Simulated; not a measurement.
# Mg2C: one candidate of a structure search, part 2 of 3

The task: take a trial cell of Mg2C to zero force and stress.

DFT PBE, scalar-relativistic, plane waves, PAW. The steps go on from the part before.

## 4. Coarse relaxation

input.yaml, as its differences from that of step 3:

```diff
@@ -8,3 +8,3 @@
     - { symbol: Mg, position: [0.33333333, 0.66666667, 0.90598769] }
-    - { symbol: C, position: [0.0, 0.0, 0.0], spin: 1.0 }
+    - { symbol: C, position: [0.0, 0.0, 0.0] }
 basis:
@@ -22,4 +22,6 @@
   eigenvalues: true
-  populations: true
-magnetization:
-  spin_polarized: true
+relax:
+  adjacent_minimum: "off"
+  f_tol: 0.04
+  max_steps: 70
+  cell: { stress_tol: 0.4 }
```

On the command line:

```bash
dft run input.yaml --threads 1 --pin off --max-ram 2560MiB --backend cpu --events-out ev --progress --plain --runs-dir out
```

What it wrote:

```text
Warning: RAYON_NUM_THREADS=1 ignored (pool sized by the plan → 1); use --threads N
Engine: dft, aarch64-unknown-linux-gnu
Pseudopotentials: kind: paw
Pseudopotential: Mg, paw, valence charge 10, recommended cutoff 420 eV (normal), Mg.paw
Pseudopotential: C, paw, valence charge 4, recommended cutoff 420 eV (normal), C.paw
Functional definition: PBE
  parameter kappa = 0.804
  parameter beta = 0.06672455060314922
  exchange = pbe_x(kappa = kappa, mu = beta*pi^2/3)
  correlation = pbe_c(beta = beta)
Crystal: 3 atoms, lattice volume = 62.413 Å³
Basis set: ecut = 420 eV, 1171 PW (Γ), exchange–correlation on 32×32×180 points (8 copies of the dense FFT grid, shifted against one another)
Bands: 16, of which v1, the nominal top of the filled ones, is band 12 counted from 1 (11 counted from 0)
Symmetry: 12 space group operations
Space group: P-6m2 (ITA 187), of the structure as read, at distance tolerance 4.0e-5 Å
k-points: 38 of 288 (time reversal used)
Non-local potential: Mg, projectors of the file, l = 0: 3, l = 1: 2, l = 2: 1
Non-local potential: C, projectors of the file, l = 0: 2, l = 1: 2, l = 2: 1
PAW form: soft (Blöchl's): semilocal exchange-correlation on the pseudo side does not see the compensation charge
PAW one-centre angular grid: Mg, 110 points (default); XC on 64 Gauss nodes
PAW one-centre angular grid: C, 110 points (default); XC on 64 Gauss nodes
Initial density: superposition of atomic densities (neutral atoms: chi_scale 0, normalization atom), corrected by the library's trained network
Initial wavefunctions: pseudopotential atomic-orbital guess
Functional: x = pbe(κ = 0.804, μ = 0.2195149727645171), c = pbe(β = 0.06672455060314922)
SCF iter   1: F=—  HF=-4087.685258 eV  |F-HF|=—  |Δ(HF+E_count)|=         —  Δρ=1.76e-2  dr2=8.60e-1  ethr=1.77e-3  ⟨swp⟩=7.9  Hψ=4156  notcnv=0
preconditioner: auto → LDOS  [insulator: Δε(μ)=0.259 eV  Ē_g=9.529 eV  σ=0.100 eV  W_gap=0.86  n_scr=8 (ndim 8)  ℏωp=13.3 eV  f_vac=0.485  D(μ)=1.00/eV (n_scr^D=6)  ε∞_Penn≈2.9  β→1.0]
SCF iter   2: F=—  HF=-4087.644446 eV  |F-HF|=—  |Δ(HF+E_count)|=   4.08e-2  Δρ=1.29e-2  dr2=5.95e-1  ethr=1.77e-3  ⟨swp⟩=3.0  Hψ=1168  notcnv=0  defer=4
SCF iter   3: F=—  HF=-4087.601680 eV  |F-HF|=—  |Δ(HF+E_count)|=   4.28e-2  Δρ=3.19e-3  dr2=9.13e-3  ethr=1.77e-3  ⟨swp⟩=2.2  Hψ=865  notcnv=0  defer=4
SCF iter   4: F=—  HF=-4087.601524 eV  |F-HF|=—  |Δ(HF+E_count)|=   1.56e-4  Δρ=6.56e-4  dr2=2.63e-4  ethr=3.81e-5  ⟨swp⟩=2.1  Hψ=878  notcnv=0  defer=4
SCF iter   5: F=—  HF=-4087.601503 eV  |F-HF|=—  |Δ(HF+E_count)|=   2.06e-5  Δρ=2.08e-4  dr2=3.36e-5  ethr=1.09e-6  ⟨swp⟩=3.1  Hψ=1164  notcnv=0  defer=4
SCF iter   6: F=—  HF=-4087.601513 eV  |F-HF|=—  |Δ(HF+E_count)|=   9.45e-6  Δρ=7.72e-5  dr2=2.97e-6  ethr=1.40e-7  ⟨swp⟩=1.8  Hψ=697  notcnv=0  defer=4
SCF iter   7: F=—  HF=-4087.601513 eV  |F-HF|=—  |Δ(HF+E_count)|=   1.67e-7  Δρ=2.77e-5  dr2=4.34e-7  ethr=1.24e-8  ⟨swp⟩=3.1  Hψ=1253  notcnv=0  defer=4
SCF iter   8: F=—  HF=-4087.601513 eV  |F-HF|=—  |Δ(HF+E_count)|=   6.44e-8  Δρ=1.43e-5  dr2=1.22e-7  ethr=4.17e-10  ⟨swp⟩=9.6  Hψ=3320  notcnv=0
SCF iter   9: F=-4087.601513 eV  HF=-4087.601513 eV  |F-HF|=1.06e-8  |Δ(HF+E_count)|=   3.43e-8  Δρ=3.74e-6  dr2=1.26e-8  ethr=4.17e-10  ⟨swp⟩=6.0  Hψ=2399  notcnv=0
SCF 1 converged in 9 iterations: F = -4087.601513 eV  dr2 = 1.26e-8
relax step   1: F+E_penalty+E_count = -4087.60151278 eV  Δ(F+E_penalty+E_count) = +0.000e0 eV  max|allowed force component| = 9.335e0 eV/Å  Δτ_max = 0.0000 Å  P = +68.903 GPa  Ω = 62.413 Å³  (9 SCF iters, dr2 threshold 1.00e-7 eV, accepted)
Crystal: 3 atoms, lattice volume = 69.203 Å³
Basis set: ecut = 420 eV, 1345 PW (Γ), exchange–correlation on 32×32×180 points (8 copies of the dense FFT grid, shifted against one another)
Initial density: handed on by an earlier stage of this run
Initial wavefunctions: those handed on with the density
SCF iter   1: F=—  HF=-4091.311960 eV  |F-HF|=—  |Δ(HF+E_count)|=         —  Δρ=3.53e-2  dr2=2.62e0  ethr=3.10e-3  ⟨swp⟩=6.0  Hψ=3219  notcnv=0
preconditioner: auto → LDOS  [insulator: Δε(μ)=0.416 eV  Ē_g=8.642 eV  σ=0.100 eV  W_gap=0.65  n_scr=8 (ndim 8)  ℏωp=12.6 eV  f_vac=0.478  D(μ)=2.14/eV (n_scr^D=8)  ε∞_Penn≈3.1  β→1.0]
SCF iter   2: F=—  HF=-4090.927382 eV  |F-HF|=—  |Δ(HF+E_count)|=   3.85e-1  Δρ=1.94e-2  dr2=3.74e-1  ethr=3.10e-3  ⟨swp⟩=2.6  Hψ=1128  notcnv=0  defer=6
SCF iter   3: F=—  HF=-4090.921912 eV  |F-HF|=—  |Δ(HF+E_count)|=   5.47e-3  Δρ=6.05e-3  dr2=5.00e-2  ethr=1.56e-3  ⟨swp⟩=2.5  Hψ=839  notcnv=0  defer=6
SCF iter   4: F=—  HF=-4090.919332 eV  |F-HF|=—  |Δ(HF+E_count)|=   2.58e-3  Δρ=9.50e-4  dr2=3.20e-3  ethr=2.08e-4  ⟨swp⟩=2.0  Hψ=879  notcnv=0  defer=6
SCF iter   5: F=—  HF=-4090.919088 eV  |F-HF|=—  |Δ(HF+E_count)|=   2.44e-4  Δρ=6.20e-4  dr2=7.52e-4  ethr=1.33e-5  ⟨swp⟩=2.1  Hψ=769  notcnv=0  defer=6
SCF iter   6: F=—  HF=-4090.919062 eV  |F-HF|=—  |Δ(HF+E_count)|=   2.60e-5  Δρ=2.55e-4  dr2=1.46e-4  ethr=3.13e-6  ⟨swp⟩=1.9  Hψ=704  notcnv=0  defer=6
SCF iter   7: F=—  HF=-4090.919074 eV  |F-HF|=—  |Δ(HF+E_count)|=   1.15e-5  Δρ=4.83e-5  dr2=4.83e-6  ethr=6.07e-7  ⟨swp⟩=1.8  Hψ=683  notcnv=0  defer=6
iter 8 did not close the SCF: its close was put off until two iterations running show no level that it waits for move by more than its bar (scf_convergence_deferred on its scf_iter line)
SCF iter   8: F=-4090.919074 eV  HF=-4090.919074 eV  |F-HF|=1.47e-8  |Δ(HF+E_count)|=   4.02e-7  Δρ=4.48e-6  dr2=1.95e-8  ethr=1.25e-9  ⟨swp⟩=8.4  Hψ=3494  notcnv=0
iter 9 did not close the SCF: its close was put off until two iterations running show no level that it waits for move by more than its bar (scf_convergence_deferred on its scf_iter line)
SCF iter   9: F=-4090.919074 eV  HF=-4090.919074 eV  |F-HF|=1.05e-9  |Δ(HF+E_count)|=   3.98e-9  Δρ=1.27e-6  dr2=1.40e-9  ethr=8.12e-11  ⟨swp⟩=2.8  Hψ=2197  notcnv=0
SCF iter  10: F=-4090.919074 eV  HF=-4090.919074 eV  |F-HF|=9.82e-11  |Δ(HF+E_count)|=  3.27e-10  Δρ=3.76e-7  dr2=2.38e-10  ethr=5.85e-12  ⟨swp⟩=1.9  Hψ=1788  notcnv=0
SCF 2 converged in 10 iterations: F = -4090.919074 eV  dr2 = 2.38e-10
relax step   2: F+E_penalty+E_count = -4090.91907406 eV  Δ(F+E_penalty+E_count) = -3.318e0 eV  max|allowed force component| = 5.747e0 eV/Å  Δτ_max = 0.0549 Å  P = +42.828 GPa  Ω = 69.203 Å³  energy of the carried Pulay correction = -4.491e-3 eV  (10 SCF iters, dr2 threshold 3.00e-7 eV, accepted)
Crystal: 3 atoms, lattice volume = 77.204 Å³
Basis set: ecut = 420 eV, 1537 PW (Γ), exchange–correlation on 32×32×180 points (8 copies of the dense FFT grid, shifted against one another)
SCF iter   1: F=—  HF=-4093.744822 eV  |F-HF|=—  |Δ(HF+E_count)|=         —  Δρ=3.44e-2  dr2=3.02e0  ethr=3.10e-3  ⟨swp⟩=6.8  Hψ=3498  notcnv=0
preconditioner: auto → LDOS  [metal: Δε(μ)=0.048 eV  Ē_g=8.018 eV  σ=0.100 eV  W_gap=0.25  n_scr=8 (ndim 8)  ℏωp=12.0 eV  f_vac=0.478  D(μ)=1.72/eV (n_scr^D=8)  β→1.0]
SCF iter   2: F=—  HF=-4093.798015 eV  |F-HF|=—  |Δ(HF+E_count)|=   5.32e-2  Δρ=3.10e-2  dr2=4.91e0  ethr=3.10e-3  ⟨swp⟩=4.1  Hψ=1700  notcnv=0  defer=4
SCF iter   3: F=—  HF=-4093.315092 eV  |F-HF|=—  |Δ(HF+E_count)|=   4.83e-1  Δρ=1.03e-2  dr2=5.17e-1  ethr=3.10e-3  ⟨swp⟩=2.3  Hψ=962  notcnv=0  defer=4
SCF iter   4: F=—  HF=-4093.291174 eV  |F-HF|=—  |Δ(HF+E_count)|=   2.39e-2  Δρ=4.72e-3  dr2=9.33e-2  ethr=2.15e-3  ⟨swp⟩=2.1  Hψ=944  notcnv=0
SCF iter   5: F=—  HF=-4093.283368 eV  |F-HF|=—  |Δ(HF+E_count)|=   7.81e-3  Δρ=4.29e-4  dr2=2.19e-4  ethr=3.89e-4  ⟨swp⟩=2.0  Hψ=845  notcnv=0
SCF iter   6: F=—  HF=-4093.283087 eV  |F-HF|=—  |Δ(HF+E_count)|=   2.81e-4  Δρ=2.03e-4  dr2=1.75e-4  ethr=9.12e-7  ⟨swp⟩=3.1  Hψ=1162  notcnv=0
SCF iter   7: F=—  HF=-4093.283073 eV  |F-HF|=—  |Δ(HF+E_count)|=   1.44e-5  Δρ=3.93e-5  dr2=8.75e-6  ethr=7.31e-7  ⟨swp⟩=1.2  Hψ=617  notcnv=0
SCF iter   8: F=—  HF=-4093.283074 eV  |F-HF|=—  |Δ(HF+E_count)|=   1.04e-6  Δρ=1.72e-5  dr2=2.05e-6  ethr=3.64e-8  ⟨swp⟩=1.9  Hψ=683  notcnv=0
SCF iter   9: F=-4093.283074 eV  HF=-4093.283074 eV  |F-HF|=1.26e-8  |Δ(HF+E_count)|=   2.27e-7  Δρ=3.26e-6  dr2=1.33e-8  ethr=1.25e-9  ⟨swp⟩=6.0  Hψ=3184  notcnv=0
SCF 3 converged in 9 iterations: F = -4093.283074 eV  dr2 = 1.33e-8
relax step   3: F+E_penalty+E_count = -4093.28307372 eV  Δ(F+E_penalty+E_count) = -2.364e0 eV  max|allowed force component| = 2.704e0 eV/Å  Δτ_max = 0.0785 Å  P = +22.779 GPa  Ω = 77.204 Å³  energy of the carried Pulay correction = -9.228e-3 eV  (9 SCF iters, dr2 threshold 3.00e-7 eV, accepted)
[... from here on, the SCF cycles and remarks between the steps are left out ...]
relax step   4: F+E_penalty+E_count = -4094.43754399 eV  Δ(F+E_penalty+E_count) = -1.154e0 eV  max|allowed force component| = 1.015e0 eV/Å  Δτ_max = 0.0572 Å  P = +11.108 GPa  Ω = 85.422 Å³  energy of the carried Pulay correction = -1.357e-2 eV  (10 SCF iters, dr2 threshold 3.00e-7 eV, accepted)
relax step   5: F+E_penalty+E_count = -4094.94353325 eV  Δ(F+E_penalty+E_count) = -5.060e-1 eV  max|allowed force component| = 9.704e-2 eV/Å  Δτ_max = 0.0257 Å  P = +4.420 GPa  Ω = 93.393 Å³  energy of the carried Pulay correction = -1.735e-2 eV  (7 SCF iters, dr2 threshold 3.00e-7 eV, accepted)
relax step   6: F+E_penalty+E_count = -4095.19679303 eV  Δ(F+E_penalty+E_count) = -2.533e-1 eV  max|allowed force component| = 5.567e-2 eV/Å  Δτ_max = 0.0501 Å  P = +2.358 GPa  Ω = 98.007 Å³  energy of the carried Pulay correction = -1.937e-2 eV  (7 SCF iters, dr2 threshold 3.00e-7 eV, accepted)
relax step   7: F+E_penalty+E_count = -4095.27328330 eV  Δ(F+E_penalty+E_count) = -7.649e-2 eV  max|allowed force component| = 3.597e-1 eV/Å  Δτ_max = 0.0371 Å  P = +0.410 GPa  Ω = 101.575 Å³  energy of the carried Pulay correction = -2.086e-2 eV  (8 SCF iters, dr2 threshold 3.00e-7 eV, accepted)
relax step   8: F+E_penalty+E_count = -4095.30647339 eV  Δ(F+E_penalty+E_count) = -3.319e-2 eV  max|allowed force component| = 1.572e-1 eV/Å  Δτ_max = 0.0938 Å  P = +0.158 GPa  Ω = 96.213 Å³  energy of the carried Pulay correction = -1.860e-2 eV  (7 SCF iters, dr2 threshold 3.00e-7 eV, accepted)
relax step   9: F+E_penalty+E_count = -4095.32639690 eV  Δ(F+E_penalty+E_count) = -1.992e-2 eV  max|allowed force component| = 1.065e-1 eV/Å  Δτ_max = 0.0865 Å  P = +0.187 GPa  Ω = 91.018 Å³  energy of the carried Pulay correction = -1.626e-2 eV  (7 SCF iters, dr2 threshold 3.00e-7 eV, accepted)
relax step  10: F+E_penalty+E_count = -4095.34271067 eV  Δ(F+E_penalty+E_count) = -1.631e-2 eV  max|allowed force component| = 1.176e-1 eV/Å  Δτ_max = 0.0859 Å  P = +0.202 GPa  Ω = 86.151 Å³  energy of the carried Pulay correction = -1.393e-2 eV  (7 SCF iters, dr2 threshold 3.00e-7 eV, accepted)
relax step  11: F+E_penalty+E_count = -4095.36030884 eV  Δ(F+E_penalty+E_count) = -1.760e-2 eV  max|allowed force component| = 8.761e-2 eV/Å  Δτ_max = 0.1009 Å  P = -0.105 GPa  Ω = 81.528 Å³  energy of the carried Pulay correction = -1.157e-2 eV  (7 SCF iters, dr2 threshold 3.00e-7 eV, accepted)
relax step  12: F+E_penalty+E_count = -4095.37918195 eV  Δ(F+E_penalty+E_count) = -1.887e-2 eV  max|allowed force component| = 2.103e-1 eV/Å  Δτ_max = 0.1054 Å  P = +0.427 GPa  Ω = 76.077 Å³  energy of the carried Pulay correction = -8.593e-3 eV  (7 SCF iters, dr2 threshold 3.00e-7 eV, accepted)
relax step  13: F+E_penalty+E_count = -4095.40264970 eV  Δ(F+E_penalty+E_count) = -2.347e-2 eV  max|allowed force component| = 2.179e-1 eV/Å  Δτ_max = 0.1944 Å  P = -1.733 GPa  Ω = 71.834 Å³  energy of the carried Pulay correction = -6.110e-3 eV  (7 SCF iters, dr2 threshold 3.00e-7 eV, accepted)
relax step  14: F+E_penalty+E_count = -4095.43885152 eV  Δ(F+E_penalty+E_count) = -3.620e-2 eV  max|allowed force component| = 3.570e-1 eV/Å  Δτ_max = 0.0627 Å  P = +0.728 GPa  Ω = 66.278 Å³  energy of the carried Pulay correction = -2.614e-3 eV  (9 SCF iters, dr2 threshold 3.00e-7 eV, accepted)
relax step  15: F+E_penalty+E_count = -4095.51391328 eV  Δ(F+E_penalty+E_count) = -7.506e-2 eV  max|allowed force component| = 4.389e-1 eV/Å  Δτ_max = 0.1788 Å  P = +0.284 GPa  Ω = 61.311 Å³  energy of the carried Pulay correction = +7.755e-4 eV  (7 SCF iters, dr2 threshold 3.00e-7 eV, accepted)
relax step  16: F+E_penalty+E_count = -4095.62518210 eV  Δ(F+E_penalty+E_count) = -1.113e-1 eV  max|allowed force component| = 6.360e-1 eV/Å  Δτ_max = 0.1773 Å  P = +1.000 GPa  Ω = 56.072 Å³  energy of the carried Pulay correction = +4.659e-3 eV  (7 SCF iters, dr2 threshold 3.00e-7 eV, accepted)
relax step  17: F+E_penalty+E_count = -4095.72793206 eV  Δ(F+E_penalty+E_count) = -1.027e-1 eV  max|allowed force component| = 9.629e-1 eV/Å  Δτ_max = 0.1713 Å  P = +2.600 GPa  Ω = 51.138 Å³  energy of the carried Pulay correction = +8.647e-3 eV  (7 SCF iters, dr2 threshold 3.00e-7 eV, accepted)
relax step  18: F+E_penalty+E_count = -4095.83044120 eV  Δ(F+E_penalty+E_count) = -1.025e-1 eV  max|allowed force component| = 5.190e-1 eV/Å  Δτ_max = 0.1946 Å  P = +0.334 GPa  Ω = 49.382 Å³  energy of the carried Pulay correction = +1.015e-2 eV  (7 SCF iters, dr2 threshold 3.00e-7 eV, accepted)
relax step  19: F+E_penalty+E_count = -4095.77755100 eV  Δ(F+E_penalty+E_count) = +5.289e-2 eV  max|allowed force component| = 3.851e-1 eV/Å  Δτ_max = 0.1933 Å  P = -3.352 GPa  Ω = 50.456 Å³  energy of the carried Pulay correction = +9.226e-3 eV  (9 SCF iters, dr2 threshold 3.00e-7 eV, rejected (line search))
relax step  20: F+E_penalty+E_count = -4095.86400184 eV  Δ(F+E_penalty+E_count) = -3.356e-2 eV  max|allowed force component| = 1.054e-1 eV/Å  Δτ_max = 0.0963 Å  P = -0.673 GPa  Ω = 49.014 Å³  energy of the carried Pulay correction = +1.047e-2 eV  (9 SCF iters, accepted)
relax step  21: F+E_penalty+E_count = -4095.87071385 eV  Δ(F+E_penalty+E_count) = -6.712e-3 eV  max|allowed force component| = 6.157e-3 eV/Å  Δτ_max = 0.0738 Å  P = +0.176 GPa  Ω = 47.760 Å³  energy of the carried Pulay correction = +1.158e-2 eV  (6 SCF iters, dr2 threshold 3.00e-7 eV, accepted)
relax step  22: F+E_penalty+E_count = -4095.87104537 eV  Δ(F+E_penalty+E_count) = -3.315e-4 eV  max|allowed force component| = 1.502e-3 eV/Å  Δτ_max = 0.0108 Å  P = -0.036 GPa  Ω = 48.002 Å³  energy of the carried Pulay correction = +1.137e-2 eV  (5 SCF iters, dr2 threshold 3.00e-7 eV, accepted)
relax step  23: F+E_penalty+E_count = -4096.07312984 eV  Δ(F+E_penalty+E_count) = -2.021e-1 eV  max|allowed force component| = 4.843e-2 eV/Å  Δτ_max = 0.0000 Å  P = +3.755 GPa  Ω = 48.002 Å³  stress off target by 5.86e0 GPa  SCF on the basis re-selected at this cell (its energy is not comparable with the rows above)  (7 SCF iters)
relax step  24: F+E_penalty+E_count = -4096.13348737 eV  Δ(F+E_penalty+E_count) = -6.036e-2 eV  max|allowed force component| = 1.108e-2 eV/Å  Δτ_max = 0.0610 Å  P = +1.866 GPa  Ω = 50.054 Å³  energy of the carried Pulay correction = -1.234e-3 eV  (6 SCF iters, dr2 threshold 3.00e-7 eV, accepted)
relax step  25: F+E_penalty+E_count = -4096.15524553 eV  Δ(F+E_penalty+E_count) = -2.176e-2 eV  max|allowed force component| = 3.461e-2 eV/Å  Δτ_max = 0.0528 Å  P = +0.181 GPa  Ω = 52.086 Å³  energy of the carried Pulay correction = -2.410e-3 eV  (6 SCF iters, dr2 threshold 3.00e-7 eV, accepted)
relax step  26: F+E_penalty+E_count = -4096.15668839 eV  Δ(F+E_penalty+E_count) = -1.443e-3 eV  max|allowed force component| = 3.488e-2 eV/Å  Δτ_max = 0.0260 Å  P = +0.008 GPa  Ω = 52.656 Å³  energy of the carried Pulay correction = -2.721e-3 eV  (7 SCF iters, dr2 threshold 3.00e-7 eV, accepted)
iter 1 solved again at ethr=2.93e-7 eV; its pass at ethr=3.10e-3 eV (dr2=7.03e-5 eV) is discarded
SCF iter   1: F=—  HF=-4096.162037 eV  |F-HF|=—  |Δ(HF+E_count)|=         —  Δρ=3.61e-4  dr2=3.80e-5  ethr=2.93e-7  ⟨swp⟩=2.8  Hψ=4320  notcnv=0
preconditioner: auto → Kerker (q_TF=auto, 2.393 Å⁻¹)  [metal: Δε(μ)=0.023 eV  Ē_g=7.859 eV  σ=0.100 eV  W_gap=0.13  n_scr=10 (ndim 8)  ℏωp=14.5 eV  f_vac=0.000  D(μ)=3.17/eV (n_scr^D=36)]
SCF iter   2: F=—  HF=-4096.162082 eV  |F-HF|=—  |Δ(HF+E_count)|=   4.50e-5  Δρ=1.82e-4  dr2=4.15e-6  ethr=1.58e-7  ⟨swp⟩=1.0  Hψ=608  notcnv=0
SCF iter   3: F=—  HF=-4096.162094 eV  |F-HF|=—  |Δ(HF+E_count)|=   1.17e-5  Δρ=3.47e-5  dr2=9.85e-8  ethr=1.73e-8  ⟨swp⟩=2.0  Hψ=751  notcnv=0
SCF iter   4: F=—  HF=-4096.162095 eV  |F-HF|=—  |Δ(HF+E_count)|=   1.16e-6  Δρ=2.80e-6  dr2=5.97e-9  ethr=4.10e-10  ⟨swp⟩=2.0  Hψ=754  notcnv=0
iter 5 did not close the SCF: its close was put off for the readings that it lacked (scf_convergence_deferred on its scf_iter line)
SCF iter   5: F=-4096.162095 eV  HF=-4096.162095 eV  |F-HF|=1.40e-10  |Δ(HF+E_count)|=  1.31e-10  Δρ=8.51e-7  dr2=4.68e-10  ethr=2.49e-11  ⟨swp⟩=1.8  Hψ=719  notcnv=0
SCF iter   6: F=-4096.162095 eV  HF=-4096.162095 eV  |F-HF|=5.91e-11  |Δ(HF+E_count)|=  2.73e-12  Δρ=2.48e-7  dr2=8.69e-11  ethr=1.95e-12  ⟨swp⟩=1.9  Hψ=1953  notcnv=0
SCF 27 converged in 6 iterations: F = -4096.162095 eV  dr2 = 8.69e-11
relax step  27: F+E_penalty+E_count = -4096.16209506 eV  Δ(F+E_penalty+E_count) = -5.407e-3 eV  max|allowed force component| = 3.358e-2 eV/Å  Δτ_max = 0.0000 Å  P = +0.140 GPa  Ω = 52.656 Å³  stress off target by 2.06e-1 GPa  SCF on the basis re-selected at this cell (its energy is not comparable with the rows above)  (6 SCF iters)
basis re-selected at this cell: Δ(F+E_penalty+E_count) = -5.407e-3 eV, ΔP = +0.132 GPa vs the last step (what re-selecting the basis moved, of the pressure what is left beyond the Pulay correction that the steps carried, after the strain that the cell walked since its last selection, with what the two solves' SCF thresholds leave and, on support functions, any second-order correction that the steps lacked; it is no measure of the basis error at this ecutwfc). This SCF's stress stands 2.06e-1 GPa from its target on what of the cell is left free (relax.cell.stress_tol is 4.00e-1 GPa) and its largest allowed force component is 3.36e-2 eV/Å (relax.f_tol is 4.00e-2 eV/Å): within both
SCF converged after 6 iterations
Free energy (F): -4096.162095 eV
Harris-Foulkes:  -4096.162095 eV  (|F-HF|=5.91e-11)
Internal energy: -4096.146173 eV  (E = F + TS)
E sigma→0 (E₀):  -4096.154134 eV
Entropy (-TS):   -0.015922 eV (-5.307 meV/atom)
Fermi energy:    5.698944 eV
--- Per-component energies (eV) ---
  E_band       = -702.790504
  E_kinetic    = 235.084325
  E_local      = -3532.234982  (includes V_loc(G=0)·N_el)
  E_nonlocal   = 218.079581
  E_hartree    = 1284.428806
  E_xc         = -104.581578
  E_vxc        = -132.440546  (∫ρ·V_xc dr)
  E_paw        = -682.439682  (= ΣΔE_a)
  E_vpaw       = -60.136167  (= ΣTr[D̂ρ^β])
  E_aug_tail   = 0.000004  (compensation charges beyond the density's cutoff)
  E_ewald      = -1514.482648
  E_smearing   = -0.015922  (= −TS)
  E_closure    = 0.000000  (closes the sum)
  Σ components = -4096.162095   (vs F -4096.162095, Δ=0.00e0)
--- Forces (eV/Å), atoms counted from 1 ---
  atom   1  Mg     0.00000000     0.00000000     0.03358334
  atom   2  Mg     0.00000000     0.00000000    -0.03358334
  atom   3  C      0.00000000    -0.00000000     0.00000000
  max |Σ_I F_I| component: 2.31e-17 eV/Å
--- Stress (GPa, compression-positive) ---
        0.106690      -0.000000       0.000000
        0.000000       0.106690       0.000000
        0.000000       0.000000       0.205672
  P = ⅓ Tr σ = 0.1397 GPa (1.397 kbar)
--- Band table (eV; the first three rows and the last of 38) ---
  k-point 0: bands = ["-69.6710", "-69.6606", "-36.4983", "-36.4002", "-36.3991", "-36.3991", "-36.3888", "-36.3888", "-5.2547", "1.7448", "2.1579", "6.7033", "6.7033", "10.6537", "12.5369", "14.5711"]
  k-point 1: bands = ["-69.6706", "-69.6610", "-36.4901", "-36.4084", "-36.3985", "-36.3985", "-36.3894", "-36.3894", "-5.1815", "0.1723", "5.5142", "6.7097", "6.7097", "7.2127", "13.0677", "15.7428"]
  k-point 2: bands = ["-69.6709", "-69.6605", "-36.4980", "-36.4006", "-36.4000", "-36.3995", "-36.3901", "-36.3891", "-5.1633", "1.8486", "2.2683", "6.2813", "6.6150", "10.6300", "12.8388", "14.3061"]
  k-point 37: bands = ["-69.6689", "-69.6594", "-36.4862", "-36.4143", "-36.4131", "-36.4058", "-36.4040", "-36.4030", "-2.9775", "2.6622", "2.8747", "3.9025", "7.0038", "7.0412", "9.9679", "11.9242"]
--- Relaxed structure (25 steps of the walk, 24 accepted, 2 SCFs on fresh bases) ---
  F+E_penalty+E_count = -4096.16209506 eV   max|allowed force component| = 3.358e-2 eV/Å   (the final SCF, on the basis selected at the relaxed cell)
  cell:  # Å, volume = 52.6564 Å³
    - [3.2530103800530243, 4.829276236142325e-34, 0.0]
    - [-1.6265051900265122, 2.8171896279003903, 0.0]
    - [0.0, 0.0, 5.745793017055206]
  atoms:
    - { symbol: Mg, position: [0.33333333333333354, 0.6666666666666669, 0.22054019587309073] }
    - { symbol: Mg, position: [0.33333333333333354, 0.6666666666666669, 0.7794598041269096] }
    - { symbol: C, position: [3.7007434429898756e-17, 3.289549685743081e-17, -1.8288551956075046e-19] }
```

Run time: 86 s. Hardware: 1 thread of Arm Neoverse V2, shared host; peak memory 0.33 GiB.

The steps of the relaxation:

```csv
step,energy from step 1 (eV/cell),largest force component (eV/Å),pressure (GPa),volume (Å³)
1,0.0000,9.3353,68.90,62.41
2,-3.3176,5.7472,42.83,69.20
3,-5.6816,2.7040,22.78,77.20
4,-6.8360,1.0154,11.11,85.42
5,-7.3420,0.0970,4.42,93.39
6,-7.5953,0.0557,2.36,98.01
7,-7.6718,0.3597,0.41,101.58
8,-7.7050,0.1572,0.16,96.21
9,-7.7249,0.1065,0.19,91.02
10,-7.7412,0.1176,0.20,86.15
11,-7.7588,0.0876,-0.11,81.53
12,-7.7777,0.2103,0.43,76.08
13,-7.8011,0.2179,-1.73,71.83
14,-7.8373,0.3570,0.73,66.28
15,-7.9124,0.4389,0.28,61.31
16,-8.0237,0.6360,1.00,56.07
17,-8.1264,0.9629,2.60,51.14
18,-8.2289,0.5190,0.33,49.38
19,-8.1760,0.3851,-3.35,50.46
20,-8.2625,0.1054,-0.67,49.01
21,-8.2692,0.0062,0.18,47.76
22,-8.2695,0.0015,-0.04,48.00
23,-8.4716,0.0484,3.75,48.00
24,-8.5320,0.0111,1.87,50.05
25,-8.5537,0.0346,0.18,52.09
26,-8.5552,0.0349,0.01,52.66
27,-8.5606,0.0336,0.14,52.66
```

Step 1 is the start. Steps 23, 27 each repeat the geometry before them on a plane-wave basis chosen anew, so the energy can jump there without any move. Step 19 was tried and not accepted.

|  | before | after | change |
| --- | --- | --- | --- |
| a (Å) | 2.387 | 3.253 | +36.3 % |
| b (Å) | 2.387 | 3.253 | +36.3 % |
| c (Å) | 12.647 | 5.746 | -54.6 % |
| volume (Å³/atom) | 20.80 | 17.55 | -15.6 % |
| shortest distance (Å) | 1.820 | 2.266 | +24.5 % |
| space group (0.01 Å) | P-6m2 | P-6m2 | same |

The run keeps the 12 symmetry operations of the start, so it could not have lowered the symmetry.

(Part 2 of 3 ends here.)
